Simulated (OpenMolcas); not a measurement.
**Pt⁵⁺ among point charges: CASSCF and CASPT2 levels and susceptibility**

Aim: the splitting of the states of Pt⁵⁺ in the field of 6 point charges, its lowest levels with spin-orbit coupling and its magnetic susceptibility.

Program: OpenMolcas 26.06. Level of theory: state-averaged CASSCF and CASPT2, spin-orbit coupling by RASSI with atomic mean-field integrals. These are calculated values, not measurements, unless marked.

**1. Starting point**

- Species: Pt⁵⁺ (platinum, Z = 78, 73 electrons)
- Basis: ANO-RCC-VDZP [7s6p4d2f], 59 functions
- Scalar Hamiltonian: DKH2, point nucleus
- Inactive shells: 1s 2s 2p 3s 3p 3d 4s 4p 4d 4f 5s 5p
- Active space: 5 electrons in 5 orbitals (5d)
- Some configurations of this space: 5d5
- Orbitals: optimised for each spin and parity, averaged over all roots

Outer shells as boxes (Hund's rule):

5d5
```
5d [↑ ][↑ ][↑ ][↑ ][↑ ]
```

The ion sits among 6 point charges of -1.7 e arranged as a tetragonal octahedron (D4h), 2.21 Å from the ion, with the axial distance 2.166 Å.

The work runs as a chain of OpenMolcas steps in one folder; each step below is one input file. Labels, J, g values, rates, χT and fits are worked out afterwards by a script from the matrices that RASSI stores. The input lists half of the charges; inversion (Group=XYZ) makes the rest.

**2. Basis and integrals**

Contents of a.inp:

```
&GATEWAY
Coord
1

Pt 0.0 0.0 0.0
Basis=ANO-RCC-VDZP
Group=XYZ
NoMove
AngMom=0.0 0.0 0.0
AMFI
XField
3 Angstrom 0
2.210000 0.000000 0.000000 -1.700000
0.000000 2.210000 0.000000 -1.700000
0.000000 0.000000 2.165800 -1.700000
&SEWARD
```

On the command line:

```console
OMP_NUM_THREADS=1 MOLCAS_MEM=1689 MOLCAS_PROJECT=a pymolcas a.inp > a.log
```

The program printed:

```text
Basis set label: PT.ANO-RCC...7S6P4D2F.

      Electronic valence basis set:
      ------------------
      Associated Effective Charge  78.000000 au
      Associated Actual Charge     78.000000 au
      Nuclear Model: Point charge

      Shell  nPrim  nBasis  Cartesian Spherical Contaminant
         s      24       7        X
         p      21       6        X
         d      15       4                 X
         f      11       2                 X
                  Relativistic Douglas-Kroll-Hess integrals:
                    - DKH order of Hamiltonian: 2
                    - DKH order of Properties : 0
                  Atomic mean-field integrals
```

**3. Reference wave functions, sextets of even parity, 1 root**

Contents of a.inp:

```
&RASSCF
FileOrb=start.orb
Symmetry=1
Spin=6
nActEl=5 0 0
Inactive=15 19
Ras2=5 0
CIRoot=1 1 1
SDav=1
CIMx=300
Iter=120 100
PrWF=0.3
OrbListing=Nothing
MaxOrb=0
>>> COPY $Project.JobIph JOB001
```

start.orb holds the contracted functions of the basis, ordered by shell, or the orbitals of the step before.

The program printed:

```text
Wave function specifications:
      -----------------------------

      Number of closed shell electrons          68
      Number of electrons in active shells       5
      Max number of holes in RAS1 space          0
      Max nr of electrons in RAS3 space          0
      Number of inactive orbitals               34
      Number of active orbitals                  5
      Number of secondary orbitals              20
      Spin quantum number                      2.5
      State symmetry                             1
Orbital specifications:
      -----------------------

      Symmetry species                           1   2
                                                ag  au
      Frozen orbitals                            0   0
      Inactive orbitals                         15  19
      Active orbitals                            5   0
      RAS1 orbitals                              0   0
      RAS2 orbitals                              5   0
      RAS3 orbitals                              0   0
      Secondary orbitals                         7  13
      Deleted orbitals                           0   0
      Number of basis functions                 27  32
      Number of CSFs                             1
      Number of root(s) required                 1
      Iter CI   SX   CI       RASSCF       Energy    max ROT     max BLB   max BLB  Level Ln srch  Step   QN
          iter iter root      energy       change     param      element    value   shift minimum  type update
 Nr of preliminary CI iterations:   1
      Total energies have been shifted. Add               -18000.00 au
        1   1    7    1  -401.92680767    0.00E+00   2.27E-01*  18  25 1  5.39E-01*  0.00   0.00    SX    NO
        2   1    6    1  -402.57642078   -6.50E-01*  1.61E-02   18  24 2  1.56E-01*  0.00   0.00    SX    NO
        3   1    6    1  -402.60028817   -2.39E-02*  9.81E-03   10  26 2  3.51E-02*  0.00   0.00    SX    NO
        4   1    5    1  -402.60153782   -1.25E-03*  4.03E-03   18  24 2  1.42E-02*  0.00   0.00    SX    NO
        5   1    5    1  -402.60174685   -2.09E-04*  1.27E-03   16  32 2  5.79E-03*  0.00   0.70    QN   YES
        6   1    3    1  -402.60179327   -4.64E-05*  1.51E-05   10  26 2  6.29E-05   0.00   1.01    QN   YES
        7   1    3    1  -402.60179328   -5.07E-09   1.00E-06   18  24 2  6.78E-06   0.00   1.06    QN   YES
      Convergence after  7 iterations
        8   1    3    1  -402.60179328   -4.00E-11   1.00E-06   18  24 2  4.61E-07   0.00   1.06    QN   YES
      Natural orbitals and occupation numbers for root  1
      sym 1:   1.000000   1.000000   1.000000   1.000000   1.000000
::    RASSCF root number  1 Total energy: -18402.60179328
```

**4. Reference wave functions, quartets of even parity, 24 roots**

Contents of a.inp:

```
&RASSCF
FileOrb=start.orb
Symmetry=1
Spin=4
nActEl=5 0 0
Inactive=15 19
Ras2=5 0
CIRoot=24 24 1
SDav=24
CIMx=300
Iter=120 100
PrWF=0.3
OrbListing=Nothing
MaxOrb=0
>>> COPY $Project.JobIph JOB002
```

The program printed, cut to the lines that bear on the results:

```text
[...]
      Number of active orbitals                  5
[...]
      Spin quantum number                      1.5
[...]
      Active orbitals                            5   0
[...]
      Number of CSFs                            24
      Number of root(s) required                24
[...]
      Convergence after  7 iterations
[...]
      Natural orbitals and occupation numbers for root  1
      sym 1:   1.009082   1.029513   0.233029   1.765206   0.963170
      Natural orbitals and occupation numbers for root  2
      sym 1:   0.963170   1.765206   1.009082   0.233029   1.029513
      Natural orbitals and occupation numbers for root  3
      sym 1:   1.774707   0.225293   1.000000   1.000000   1.000000
::    RASSCF root number  1 Total energy: -18402.47457665
::    RASSCF root number  2 Total energy: -18402.47457665
::    RASSCF root number  3 Total energy: -18402.47374817
[...]
::    RASSCF root number 21 Total energy: -18402.37315426
::    RASSCF root number 22 Total energy: -18402.37076451
::    RASSCF root number 23 Total energy: -18402.37076451
::    RASSCF root number 24 Total energy: -18402.36835889
```

**5. Reference wave functions, doublets of even parity, 75 roots**

Contents of a.inp:

```
&RASSCF
FileOrb=start.orb
Symmetry=1
Spin=2
nActEl=5 0 0
Inactive=15 19
Ras2=5 0
CIRoot=75 75 1
SDav=75
CIMx=300
Iter=120 100
PrWF=0.3
OrbListing=Nothing
MaxOrb=0
>>> COPY $Project.JobIph JOB003
```

On the command line:

```console
OMP_NUM_THREADS=1 MOLCAS_MEM=1689 MOLCAS_PROJECT=a pymolcas a.inp > a.log
```

The program printed, cut to the lines that bear on the results:

```text
[...]
      Number of active orbitals                  5
[...]
      Spin quantum number                      0.5
[...]
      Active orbitals                            5   0
[...]
      Number of CSFs                            75
      Number of root(s) required                75
[...]
      Convergence after  7 iterations
[...]
      Natural orbitals and occupation numbers for root  1
      sym 1:   1.648684   1.661531   0.362917   0.243430   1.083438
      Natural orbitals and occupation numbers for root  2
      sym 1:   0.243430   1.083438   1.648684   0.362917   1.661531
      Natural orbitals and occupation numbers for root  3
      sym 1:   0.404691   1.622992   1.622992   0.248622   1.100704
::    RASSCF root number  1 Total energy: -18402.41946864
::    RASSCF root number  2 Total energy: -18402.41946864
::    RASSCF root number  3 Total energy: -18402.41873518
[...]
::    RASSCF root number 27 Total energy: -18402.36335783
::    RASSCF root number 28 Total energy: -18402.36227760
::    RASSCF root number 29 Total energy: -18402.36227760
::    RASSCF root number 30 Total energy: -18402.36082050
```

**6. RASSI: spin-orbit coupling between the states**

Contents of a.inp:

```
&RASSI
NrOfJobIphs=3 1 24 75
1
1 2 3 4 5 6 7 8 9 10 11 12 13 14 15 16 17 18 19 20 21 22 23 24
1 2 3 4 5 6 7 8 9 10 11 12 13 14 15 16 17 18 19 20 21 22 23 24 25 26 27
28 29 30 31 32 33 34 35 36 37 38 39 40 41 42 43 44 45 46 47 48 49 50 51
52 53 54 55 56 57 58 59 60 61 62 63 64 65 66 67 68 69 70 71 72 73 74 75
IphNames
JOB001
JOB002
JOB003
EJob
SpinOrbit
DIPRint=1.0
SOCoupling=1000.0
Subsets=2
Property=9
'ANGMOM' 1 'ANGMOM' 2 'ANGMOM' 3 'MLTPL  1' 1 'MLTPL  1' 2 'MLTPL  1' 3
'AMFI' 1 'AMFI' 2 'AMFI' 3
SOProperty=3
'ANGMOM' 1 'ANGMOM' 2 'ANGMOM' 3
```

The program printed:

```text
SPIN-FREE ENERGIES:
  (Shifted by EMIN (a.u.) =     -18402.6017932767)

 SF State       Relative EMIN(au)   Rel lowest level(eV)    D:o, cm**(-1)      L_eff

     1             0.0000000000        0.0000000000              0.0000         0.0
     2             0.1272166284        3.4617408112          27920.8226         3.5
     3             0.1272166284        3.4617408112          27920.8226         3.5
     4             0.1280451097        3.4842849358          28102.6532         3.6
     5             0.1340716153        3.6482745075          29425.3183         4.0
     6             0.1350941628        3.6760994435          29649.7416         4.0
     7             0.1350941628        3.6760994435          29649.7416         4.0
     8             0.1366788978        3.7192222797          29997.5507         4.0
     9             0.1367615298        3.7214708120          30015.6863         4.0
    10             0.1370073744        3.7281605839          30069.6430         4.0
    11             0.1633080274        4.4438378103          35841.9691         2.1
    12             0.1645735028        4.4782731499          36119.7089         2.1
    13             0.1645735028        4.4782731499          36119.7089         2.1
    14             0.1676793066        4.5627863766          36801.3540         2.0
    15             0.1683069802        4.5798662473          36939.1124         2.0
    16             0.1684301625        4.5832182083          36966.1478         1.9
    17             0.1694105793        4.6098967079          37181.3244         1.9
    18             0.1694105793        4.6098967079          37181.3244         1.9
    26             0.1823246335        4.9613060247          40015.6317         5.4
    27             0.1823246335        4.9613060247          40015.6317         5.4
    28             0.1830580978        4.9812646043          40176.6085         5.5
    29             0.1888620512        5.1391982219          41450.4291         5.6
    30             0.1898714877        5.1666663882          41671.9748         5.8
    31             0.1898714877        5.1666663882          41671.9748         5.8
    32             0.1902217634        5.1761978757          41748.8514         5.8
    33             0.1919246081        5.2225346408          42122.5826         5.7
    34             0.1919246081        5.2225346408          42122.5826         5.7
    35             0.1924092434        5.2357222403          42228.9478         5.8
    36             0.1940875576        5.2813914958          42597.2952         5.9
    37             0.1943311389        5.2880196791          42650.7551         5.9
    38             0.1965499627        5.3483969529          43137.7306         6.0
    39             0.2112139477        5.7474243119          46356.1033         3.6
    40             0.2112139477        5.7474243119          46356.1033         3.6
    41             0.2122899909        5.7767049393          46592.2675         3.6
    42             0.2177388960        5.9249772010          47788.1639         2.9
    43             0.2178993929        5.9293445440          47823.3889         2.9
    44             0.2236772378        6.0865677115          49091.4793         3.5
    45             0.2252837058        6.1302819339          49444.0583         3.5
    46             0.2252837058        6.1302819339          49444.0583         3.5
    19             0.2265148183        6.1637822102          49714.2562         3.0
Eigenvalues of complex Hamiltonian:
   -----------------------------------
  (Shifted by EMIN (a.u.) =     -18402.6017932767)

 SO State       Relative EMIN(au)   Rel lowest level(eV)    D:o, cm**(-1)     J-value

     1            -0.0270998019        0.0000000000              0.0000         1.9
     2            -0.0270998019        0.0000000000              0.0000         1.9
     3            -0.0266857504        0.0112669133             90.8738         1.5
     4            -0.0266857504        0.0112669133             90.8738         1.5
     5            -0.0264638418        0.0173053548            139.5771         2.5
     6            -0.0264638418        0.0173053548            139.5771         2.5
     7             0.0611695219        2.4019306636          19372.8773         2.1
     8             0.0611695219        2.4019306636          19372.8773         2.1
     9             0.0728195669        2.7189445380          21929.7666         1.6
    10             0.0728195669        2.7189445380          21929.7666         1.6
    11             0.0750334784        2.7791881373          22415.6640         2.5
    12             0.0750334784        2.7791881373          22415.6640         2.5
    13             0.1002810194        3.4662087278          27956.8588         3.1
    14             0.1002810194        3.4662087278          27956.8588         3.1
    15             0.1007019534        3.4776629242          28049.2431         2.8
    16             0.1007019534        3.4776629242          28049.2431         2.8
    17             0.1013005488        3.4939515349          28180.6196         2.5
    18             0.1013005488        3.4939515349          28180.6196         2.5
    19             0.1025978753        3.5292535878          28465.3499         2.7
    20             0.1025978753        3.5292535878          28465.3499         2.7
    21             0.1030181491        3.5406898200          28557.5893         2.9
    22             0.1030181491        3.5406898200          28557.5893         2.9
    23             0.1047272597        3.5871970908          28932.6957         3.4
    24             0.1047272597        3.5871970908          28932.6957         3.4
    25             0.1094513192        3.7157452988          29969.5070         3.4
    26             0.1094513192        3.7157452988          29969.5070         3.4
    27             0.1101246241        3.7340668583          30117.2803         4.3
    28             0.1101246241        3.7340668583          30117.2803         4.3
    29             0.1102074578        3.7363208758          30135.4602         3.3
    30             0.1102074578        3.7363208758          30135.4602         3.3
    31             0.1126456779        3.8026682271          30670.5877         4.3
    32             0.1126456779        3.8026682271          30670.5877         4.3
    33             0.1133649235        3.8222398954          30828.4438         3.7
    34             0.1133649235        3.8222398954          30828.4438         3.7
    35             0.1140833746        3.8417899449          30986.1256         4.3
    36             0.1140833746        3.8417899449          30986.1256         4.3
    37             0.1170725718        3.9231301445          31642.1786         3.0
    38             0.1170725718        3.9231301445          31642.1786         3.0
    39             0.1175429097        3.9359286906          31745.4058         2.9
    40             0.1175429097        3.9359286906          31745.4058         2.9
    41             0.1187762766        3.9694903155          32016.0985         3.4
Weights of the five most important spin-orbit-free states for each spin-orbit state.

 SO State  Total energy (au)           Spin-free states, spin, and weights
 -------------------------------------------------------------------------------------------------------
    1        -0.027100       1 2.5  0.8154   17 1.5  0.0307   18 1.5  0.0307   16 1.5  0.0286    3 1.5  0.0186
    2        -0.027100       1 2.5  0.8154   17 1.5  0.0307   18 1.5  0.0307   16 1.5  0.0286    3 1.5  0.0186
    3        -0.026686       1 2.5  0.8261   17 1.5  0.0369   18 1.5  0.0369    2 1.5  0.0205    3 1.5  0.0205
    4        -0.026686       1 2.5  0.8261   17 1.5  0.0369   18 1.5  0.0369    2 1.5  0.0205    3 1.5  0.0205
    5        -0.026464       1 2.5  0.8297   16 1.5  0.0616    4 1.5  0.0257   18 1.5  0.0238   17 1.5  0.0238
    6        -0.026464       1 2.5  0.8297   16 1.5  0.0616    4 1.5  0.0257   18 1.5  0.0238   17 1.5  0.0238
    7         0.061170       1 2.5  0.0831    4 1.5  0.0654    3 1.5  0.0644    2 1.5  0.0644   41 0.5  0.0630
    8         0.061170       1 2.5  0.0831    4 1.5  0.0654    3 1.5  0.0644    2 1.5  0.0644   41 0.5  0.0630
    9         0.072820      11 1.5  0.0948   43 0.5  0.0884   10 1.5  0.0660    1 2.5  0.0645    4 1.5  0.0529
   10         0.072820      11 1.5  0.0948   43 0.5  0.0884   10 1.5  0.0660    1 2.5  0.0645    4 1.5  0.0529
   11         0.075033      42 0.5  0.0886    9 1.5  0.0620    2 1.5  0.0600    3 1.5  0.0600    1 2.5  0.0587
   12         0.075033      42 0.5  0.0886    9 1.5  0.0620    2 1.5  0.0600    3 1.5  0.0600    1 2.5  0.0587
```

These steps took 22 s in all on 1 thread of Arm Neoverse V2, shared host.

States without spin-orbit coupling:

| state | degeneracy | E (cm-1) | free-ion L (%) |
| --- | --- | --- | --- |
| 6A1 | 1 | 0 | S (100) |
| 4E | 2 | 27921 | G (78) |
| 4A2 | 1 | 28103 | G (79) |
| 4B2 | 1 | 29425 | G (97) |
| 4E | 2 | 29650 | G (98) |
| 4B1 | 1 | 29998 | G (100) |
| 4A1 | 1 | 30016 | G (100) |
| 4A1 | 1 | 30070 | G (100) |
| 4B2 | 1 | 35842 | D (94) |
| 4E | 2 | 36120 | D (86) |
| 4B1 | 1 | 36801 | D (100) |
| 4A1 | 1 | 36939 | D (100) |
| 4A2 | 1 | 36966 | P (80) |
| 4E | 2 | 37181 | P (72) |
| 2E | 2 | 40016 | I (69) |
| 2B2 | 1 | 40177 | I (71) |
| 2B1 | 1 | 41450 | I (84) |
| 2E | 2 | 41672 | I (87) |
| 2A2 | 1 | 41749 | I (88) |
| 2E | 2 | 42123 | I (89) |
| 2B2 | 1 | 42229 | I (90) |
| 2A1 | 1 | 42597 | I (96) |
| 2B1 | 1 | 42651 | I (96) |
| 2A1 | 1 | 43138 | I (100) |

With spin-orbit coupling:

```csv
E (cm-1),Degeneracy,Label,2S+1,g
0.0,2,E3/2,6,1.63 3.79 3.79
90.9,2,E3/2,6,3.81 3.81 5.49
139.6,2,E1/2,6,1.93 5.77 5.77
19373,2,E3/2,4,1.76 1.99 1.99
21930,2,E3/2,4,2.19 2.19 3.42
22416,2,E1/2,4,1.59 3.00 3.00
27957,2,E1/2,4,1.41 1.41 2.20
28049,2,E3/2,4,0.98 0.98 3.80
28181,2,E3/2,4,0.91 0.91 3.64
28465,2,E1/2,4,1.42 1.42 4.54
28558,2,E3/2,4,1.73 2.42 2.42
28933,2,E1/2,4,1.34 3.86 3.86
29970,2,E3/2,4,1.05 1.05 1.33
30117,2,E3/2,4,2.17 2.17 4.72
30135,2,E1/2,4,1.30 1.30 2.75
30671,2,E1/2,4,0.89 0.89 7.52
30828,2,E1/2,4,0.16 0.16 5.81
30986,2,E3/2,4,1.42 1.42 2.85
31642,2,E1/2,4,1.69 1.69 3.81
31745,2,E3/2,4,1.94 1.94 3.10
32016,2,E1/2,4,1.86 1.86 2.15
32095,2,E1/2,4,0.89 0.89 0.99
32124,2,E3/2,4,0.08 0.08 2.73
32643,2,E3/2,4,2.59 3.92 3.92
```

The table of states holds 24 of 76 computed; the rest, higher up, is left out. Principal g values are given for doublets only; a zero marks a field direction without first-order Zeeman splitting.

Powder χT (cm³ K/mol): 1.06 at 2 K, 1.18 at 5 K, 1.38 at 10 K, 1.77 at 20 K, 2.80 at 50 K, 3.57 at 100 K, 3.81 at 150 K, 3.91 at 200 K, 3.95 at 250 K, 3.98 at 300 K.

(Continued in part 2 of 2.)
